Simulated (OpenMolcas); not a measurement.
# Re³⁺ among point charges: CASSCF and CASPT2 levels and susceptibility, part 2 of 2

Aim: the splitting of the states of Re³⁺ in the field of 6 point charges, its lowest levels with spin-orbit coupling and its magnetic susceptibility.

OpenMolcas 26.06; ANO-RCC-VTZP, DKH2, active space 4 electrons in 5 orbitals (5d), orbitals: per spin and parity. Surroundings: 6 point charges of -1.5 e arranged as a trigonal antiprism (D3d), 2.28 Å from the ion, with a polar angle of 61.3° against the regular 54.74°.

## (7) CASPT2: IPEA 0.25, imaginary shift 0.1 (closed shells correlated: 5s 5p)

a.inp reads:

```
>>> COPY JOB001 $Project.JobIph
&CASPT2
Multistate=5 1 2 3 4 5
NoMult
Frozen=14 16
IPEA=0.25
Imaginary=0.1
MaxIter=60
WThr=0.0 0.3 0.05
PrWF=0.5
NoMix
>>> COPY JOB002 $Project.JobIph
&CASPT2
Multistate=45 1 2 3 4 5 6 7 8 9 10 11 12 13 14 15 16 17 18 19 20 21 22
23 24 25 26 27 28 29 30 31 32 33 34 35 36 37 38 39 40 41 42 43 44 45
NoMult
Frozen=14 16
IPEA=0.25
Imaginary=0.1
MaxIter=60
WThr=0.0 0.3 0.05
PrWF=0.5
NoMix
>>> COPY JOB003 $Project.JobIph
&CASPT2
Multistate=50 1 2 3 4 5 6 7 8 9 10 11 12 13 14 15 16 17 18 19 20 21 22
23 24 25 26 27 28 29 30 31 32 33 34 35 36 37 38 39 40 41 42 43 44 45 46
47 48 49 50
NoMult
Frozen=14 16
IPEA=0.25
Imaginary=0.1
MaxIter=60
WThr=0.0 0.3 0.05
PrWF=0.5
NoMix
```

Standard output:

```text
Orbital specifications:
      -----------------------

      Symmetry species                           1   2
                                                ag  au
      Frozen orbitals                           14  16
      Inactive orbitals                          1   3
      Active orbitals                            5   0
      Secondary orbitals                        31  34
      Deleted orbitals                           0   0
      Number of basis functions                 51  53
Type of calculation                        SS-CASPT2
      Fock operator                              state-specific
      IPEA shift                                 0.25
      Real shift                                 0.00
      Imaginary shift                            0.10
      The input orbitals will be transformed to quasi-canonical
Reference energy:      -16681.0953549144
      E2 (Non-variational):      -0.2773761921
      Shift correction:          -0.0001070855
      E2 (Variational):          -0.2774832776
      Total energy:          -16681.3728381919
      Residual norm:              0.0000004058
      Reference weight:           0.95508
      Contributions to the CASPT2 correlation energy
      Active & Virtual Only:         -0.0313944508
      One Inactive Excited:          -0.1315320694
      Two Inactive Excited:          -0.1144496719
Reference energy:      -16681.0953548546
      E2 (Non-variational):      -0.2772565027
      Shift correction:          -0.0001062491
      E2 (Variational):          -0.2773627518
      Total energy:          -16681.3727176065
      Residual norm:              0.0000003769
      Reference weight:           0.95517
      Contributions to the CASPT2 correlation energy
      Active & Virtual Only:         -0.0312937921
      One Inactive Excited:          -0.1315213594
      Two Inactive Excited:          -0.1144413512
::    CASPT2 Root  1     Total energy: -16681.37283819
::    CASPT2 Root  2     Total energy: -16681.37271761
::    CASPT2 Root  3     Total energy: -16681.34079444
::    CASPT2 Root  4     Total energy: -16681.34089984
::    CASPT2 Root  5     Total energy: -16681.32260181
Orbital specifications:
      -----------------------

      Symmetry species                           1   2
                                                ag  au
      Frozen orbitals                           14  16
      Inactive orbitals                          1   3
      Active orbitals                            5   0
      Secondary orbitals                        31  34
      Deleted orbitals                           0   0
      Number of basis functions                 51  53
Type of calculation                        SS-CASPT2
      Fock operator                              state-specific
      IPEA shift                                 0.25
      Real shift                                 0.00
      Imaginary shift                            0.10
      The input orbitals will be transformed to quasi-canonical
Reference energy:      -16681.0410742583
      E2 (Non-variational):      -0.2864217484
      Shift correction:          -0.0001430884
      E2 (Variational):          -0.2865648368
      Total energy:          -16681.3276390951
      Residual norm:              0.0000000770
      Reference weight:           0.95126
      Contributions to the CASPT2 correlation energy
      Active & Virtual Only:         -0.0415106772
      One Inactive Excited:          -0.1289825759
      Two Inactive Excited:          -0.1159284952
Reference energy:      -16681.0350171118
      E2 (Non-variational):      -0.2851805794
      Shift correction:          -0.0001375950
      E2 (Variational):          -0.2853181744
      Total energy:          -16681.3203352862
      Residual norm:              0.0000000768
      Reference weight:           0.95201
      Contributions to the CASPT2 correlation energy
      Active & Virtual Only:         -0.0405435842
      One Inactive Excited:          -0.1287207891
      Two Inactive Excited:          -0.1159162062
::    CASPT2 Root  1     Total energy: -16681.32763910
::    CASPT2 Root  2     Total energy: -16681.32033529
::    CASPT2 Root  3     Total energy: -16681.32053526
::    CASPT2 Root  4     Total energy: -16681.30671411
::    CASPT2 Root  5     Total energy: -16681.30667836
::    CASPT2 Root  6     Total energy: -16681.30590826
::    CASPT2 Root  7     Total energy: -16681.30230055
::    CASPT2 Root  8     Total energy: -16681.30222836
::    CASPT2 Root  9     Total energy: -16681.30183723
::    CASPT2 Root 10     Total energy: -16681.29701182
::    CASPT2 Root 11     Total energy: -16681.29690655
::    CASPT2 Root 12     Total energy: -16681.29208232
::    CASPT2 Root 13     Total energy: -16681.28745459
::    CASPT2 Root 14     Total energy: -16681.29069234
::    CASPT2 Root 15     Total energy: -16681.29060604
::    CASPT2 Root 16     Total energy: -16681.28205215
::    CASPT2 Root 17     Total energy: -16681.27345666
::    CASPT2 Root 18     Total energy: -16681.27334801
::    CASPT2 Root 19     Total energy: -16681.27472655
::    CASPT2 Root 20     Total energy: -16681.27465888
::    CASPT2 Root 21     Total energy: -16681.27070568
::    CASPT2 Root 22     Total energy: -16681.26571663
::    CASPT2 Root 23     Total energy: -16681.26144518
::    CASPT2 Root 24     Total energy: -16681.26192466
::    CASPT2 Root 25     Total energy: -16681.25905767
::    CASPT2 Root 26     Total energy: -16681.25651016
::    CASPT2 Root 27     Total energy: -16681.25669316
::    CASPT2 Root 28     Total energy: -16681.24731820
::    CASPT2 Root 29     Total energy: -16681.24736104
::    CASPT2 Root 30     Total energy: -16681.24788663
Orbital specifications:
      -----------------------

      Symmetry species                           1   2
                                                ag  au
      Frozen orbitals                           14  16
      Inactive orbitals                          1   3
      Active orbitals                            5   0
      Secondary orbitals                        31  34
      Deleted orbitals                           0   0
      Number of basis functions                 51  53
Type of calculation                        SS-CASPT2
      Fock operator                              state-specific
      IPEA shift                                 0.25
      Real shift                                 0.00
      Imaginary shift                            0.10
      The input orbitals will be transformed to quasi-canonical
Reference energy:      -16681.0009053768
      E2 (Non-variational):      -0.2908335287
      Shift correction:          -0.0001478569
      E2 (Variational):          -0.2909813856
      Total energy:          -16681.2918867624
      Residual norm:              0.0000000550
      Reference weight:           0.95003
      Contributions to the CASPT2 correlation energy
      Active & Virtual Only:         -0.0444055633
      One Inactive Excited:          -0.1294817172
      Two Inactive Excited:          -0.1169462482
Reference energy:      -16681.0009053587
      E2 (Non-variational):      -0.2906487506
      Shift correction:          -0.0001467176
      E2 (Variational):          -0.2907954682
      Total energy:          -16681.2917008269
      Residual norm:              0.0000000603
      Reference weight:           0.95025
      Contributions to the CASPT2 correlation energy
      Active & Virtual Only:         -0.0441787495
      One Inactive Excited:          -0.1294598202
      Two Inactive Excited:          -0.1170101809
::    CASPT2 Root  1     Total energy: -16681.29188676
::    CASPT2 Root  2     Total energy: -16681.29170083
::    CASPT2 Root  3     Total energy: -16681.28521022
::    CASPT2 Root  4     Total energy: -16681.28748609
::    CASPT2 Root  5     Total energy: -16681.28774938
::    CASPT2 Root  6     Total energy: -16681.27484471
::    CASPT2 Root  7     Total energy: -16681.27190785
::    CASPT2 Root  8     Total energy: -16681.27150667
::    CASPT2 Root  9     Total energy: -16681.26995627
::    CASPT2 Root 10     Total energy: -16681.27252446
::    CASPT2 Root 11     Total energy: -16681.26154650
::    CASPT2 Root 12     Total energy: -16681.26173918
::    CASPT2 Root 13     Total energy: -16681.25360961
::    CASPT2 Root 14     Total energy: -16681.25709034
::    CASPT2 Root 15     Total energy: -16681.25672900
::    CASPT2 Root 16     Total energy: -16681.24427073
::    CASPT2 Root 17     Total energy: -16681.24405813
::    CASPT2 Root 18     Total energy: -16681.24247024
::    CASPT2 Root 19     Total energy: -16681.23801672
::    CASPT2 Root 20     Total energy: -16681.23814531
::    CASPT2 Root 21     Total energy: -16681.22897094
::    CASPT2 Root 22     Total energy: -16681.23327313
::    CASPT2 Root 23     Total energy: -16681.22044044
::    CASPT2 Root 24     Total energy: -16681.22070469
::    CASPT2 Root 25     Total energy: -16681.22885879
::    CASPT2 Root 26     Total energy: -16681.22895335
::    CASPT2 Root 27     Total energy: -16681.21308187
::    CASPT2 Root 28     Total energy: -16681.22033213
::    CASPT2 Root 29     Total energy: -16681.21810850
::    CASPT2 Root 30     Total energy: -16681.21784740
```

Time for this run: 30 s (1 thread of Arm Neoverse V2, shared host).

SS-CASPT2: lowest energy less the reference's lowest, -0.2774 hartree; reference weights 0.926 to 0.956.

Spin-free states, with their symmetry labels:

| state | degeneracy | E (cm-1) | free-ion L (%) |
| --- | --- | --- | --- |
| 5E | 2 | 0 | D (100) |
| 5E | 2 | 7008 | D (100) |
| 3A2 | 1 | 9907 | H (49) |
| 5A1 | 1 | 11012 | D (100) |
| 3E | 2 | 11488 | H (46) |
| 3E | 2 | 14503 | H (50) |
| 3A1 | 1 | 14676 | H (42) |
| 3E | 2 | 15476 | H (83) |
| 3A2 | 1 | 15570 | F (51) |
| 3E | 2 | 16640 | H (54) |
| 3A1 | 1 | 17711 | G (69) |
| 1E | 2 | 17774 | G (58) |
| 3E | 2 | 18025 | G (46) |
| 1E | 2 | 18690 | I (77) |
| 3A2 | 1 | 18726 | H (57) |
| 1A1 | 1 | 19219 | I (71) |
| 3A2 | 1 | 19912 | H (41) |
| 1A1 | 1 | 21494 | G (36) |
| 3E | 2 | 21527 | G (40) |
| 3E | 2 | 21810 | H (64) |
| 1A1 | 1 | 22003 | G (55) |
| 1E | 2 | 22182 | I (55) |
| 3A2 | 1 | 22402 | F (56) |
| 1A2 | 1 | 22567 | I (94) |

With spin-orbit coupling:

```json
{"E (cm-1)": "0", "Degeneracy": "1", "Label": "A1", "2S+1": "5", "g": ""}
{"E (cm-1)": "1540", "Degeneracy": "1", "Label": "A2", "2S+1": "5", "g": ""}
{"E (cm-1)": "2990", "Degeneracy": "2", "Label": "E", "2S+1": "5", "g": "0.00 0.00 0.15"}
{"E (cm-1)": "4620", "Degeneracy": "2", "Label": "E", "2S+1": "5", "g": "0.00 0.00 2.43"}
{"E (cm-1)": "5180", "Degeneracy": "1", "Label": "A1", "2S+1": "5", "g": ""}
{"E (cm-1)": "6150", "Degeneracy": "2", "Label": "E", "2S+1": "5", "g": "0.00 0.00 6.87"}
{"E (cm-1)": "6180", "Degeneracy": "1", "Label": "A2", "2S+1": "5", "g": ""}
{"E (cm-1)": "10020", "Degeneracy": "1", "Label": "A1", "2S+1": "5", "g": ""}
{"E (cm-1)": "10370", "Degeneracy": "2", "Label": "E", "2S+1": "5", "g": "0.00 0.00 4.05"}
{"E (cm-1)": "11410", "Degeneracy": "2", "Label": "E", "2S+1": "5", "g": "0.00 0.00 0.23"}
{"E (cm-1)": "11550", "Degeneracy": "1", "Label": "A2", "2S+1": "5", "g": ""}
{"E (cm-1)": "11640", "Degeneracy": "2", "Label": "E", "2S+1": "5", "g": "0.00 0.00 0.99"}
{"E (cm-1)": "12430", "Degeneracy": "1", "Label": "A1", "2S+1": "5", "g": ""}
{"E (cm-1)": "12700", "Degeneracy": "1", "Label": "A2", "2S+1": "5", "g": ""}
{"E (cm-1)": "12960", "Degeneracy": "1", "Label": "A1", "2S+1": "3", "g": ""}
{"E (cm-1)": "13880", "Degeneracy": "2", "Label": "E", "2S+1": "3", "g": "0.00 0.00 1.06"}
{"E (cm-1)": "14160", "Degeneracy": "1", "Label": "A1", "2S+1": "5", "g": ""}
{"E (cm-1)": "14640", "Degeneracy": "2", "Label": "E", "2S+1": "3", "g": "0.00 0.00 0.31"}
{"E (cm-1)": "15160", "Degeneracy": "2", "Label": "E", "2S+1": "3", "g": "0.00 0.00 3.67"}
{"E (cm-1)": "15950", "Degeneracy": "2", "Label": "E", "2S+1": "3", "g": "0.00 0.00 0.71"}
{"E (cm-1)": "16860", "Degeneracy": "1", "Label": "A1", "2S+1": "5", "g": ""}
{"E (cm-1)": "16860", "Degeneracy": "1", "Label": "A2", "2S+1": "3", "g": ""}
{"E (cm-1)": "17210", "Degeneracy": "2", "Label": "E", "2S+1": "3", "g": "0.00 0.00 0.39"}
{"E (cm-1)": "18740", "Degeneracy": "2", "Label": "E", "2S+1": "3", "g": "0.00 0.00 1.22"}
```

Powder χT (cm³ K/mol): 0.00 at 2 K, 0.00 at 5 K, 0.01 at 10 K, 0.01 at 20 K, 0.03 at 50 K, 0.06 at 100 K, 0.10 at 150 K, 0.13 at 200 K, 0.16 at 250 K, 0.19 at 300 K.

## (8) The methods side by side

A. CASSCF
B. SS-CASPT2, IPEA 0.25, imaginary shift 0.1 (closed shells correlated: 5s 5p)

| method | ground state | first state of that spin (cm-1) | first gap with spin-orbit (cm-1) | χT at 300 K |
| --- | --- | --- | --- | --- |
| A | 5E | 5E 6956 | 1184.3 | 0.25 |
| B | 5E | 5E 7008 | 1535.2 | 0.19 |

## (9) Outcome

This closing draws on all 2 parts.

| quantity | value |
| --- | --- |
| method | SS-CASPT2, IPEA 0.25, imaginary shift 0.1 (closed shells correlated: 5s 5p) |
| spin-free ground state | 5E, 2-fold in its orbital part |
| first state of the same spin within the active space | 5E at 7010 cm⁻¹ |
| lowest level | 1-fold A1 |
| next level | 1535.2 cm⁻¹ |
| χT at 300 K | 0.19 cm³ K/mol |
| effective moment at 300 K | 1.24 μB |

Cost by method:

| method | time of its own steps | time with the reference |
| --- | --- | --- |
| A. CASSCF | 28 s | 28 s |
| B. SS-CASPT2, IPEA 0.25, imaginary shift 0.1, +5s 5p | 30 s | 58 s |

Times are of one thread on a shared host.

In words: The spin-free ground state (5E) comes to 100 % from free-ion D terms and keeps the highest spin of the shell. χT at 300 K is 0.19, against 3.01 cm³ K/mol for the spin alone, so spin-orbit coupling lowers it. An active space of the d shell alone favours high spin; real ions in strong fields can be low spin. CASPT2 does not keep the components of a term degenerate, and the means are used. The field of point charges can differ much from that of real complexes. With metal d orbitals alone active, the gaps between spin states are rough; where two lie within a few thousand cm-1, their order is open. Point charges carry no covalency, so the field is a model and not that of real ligands.
